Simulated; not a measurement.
Crystal: CuO2.

```xyz
6
Lattice="1.4126 -5.2107 0.0000 1.4126 5.2107 0.0000 0.0000 0.0000 4.3434" Properties=species:S:1:pos:R:3 pbc="T T T"
Cu    1.4126    3.4677    3.2576
Cu    1.4126   -3.4677    1.0859
O     1.4126   -3.0115    3.2576
O     1.4126    3.0115    1.0859
O     1.4126   -0.5366    3.2576
O     1.4126    0.5366    1.0859
```

The cell comes from a database or a generator and needn't be the stable form of this composition.

Base run:

* Program: an electronic-structure code
* Functional: r2SCAN
* Potentials or basis: built-in PAW
* Cutoff: 500 eV (not typed: the program's choice for these potentials)
* k mesh: 10 × 10 × 6
* Occupations: fermi-dirac, width 0.05 eV
* Spin: no spin polarisation

Its results: band gap on the k mesh none (metal or under the smearing width); pressure -9.3 GPa; largest force 0.557 eV/Å.

Problem. The run is repeated on the same cell with these changes: functional from r2SCAN to LDA; cutoff from 500 eV (not typed: the program's choice for these potentials) to 420 eV (not typed: the program's choice for these potentials). What comes out?

Solution. Band gap on the k mesh none (metal or under the smearing width); pressure -14.9 GPa; largest force 0.791 eV/Å.

Caveats: the run has no spin polarisation; semilocal functionals often make such compounds metallic where correlation or magnetic order opens a gap, which also shifts bond lengths; the PAW data sets come from PBE, with cores solved anew for the run's functional, which leaves a small shift of forces and pressure.

Wall times with 6 atoms in the input: LDA band structure, 27 s; r2SCAN band structure, 40 s. They ran on 2 threads of Arm Neoverse V1. Launch command: `dft run input.yaml --threads 2 --pin off --max-ram 5632MiB --backend cpu --events-out ev --progress --plain --runs-dir out`. This isn't a like-for-like benchmark. The hosts were shared, and the program was a development build.
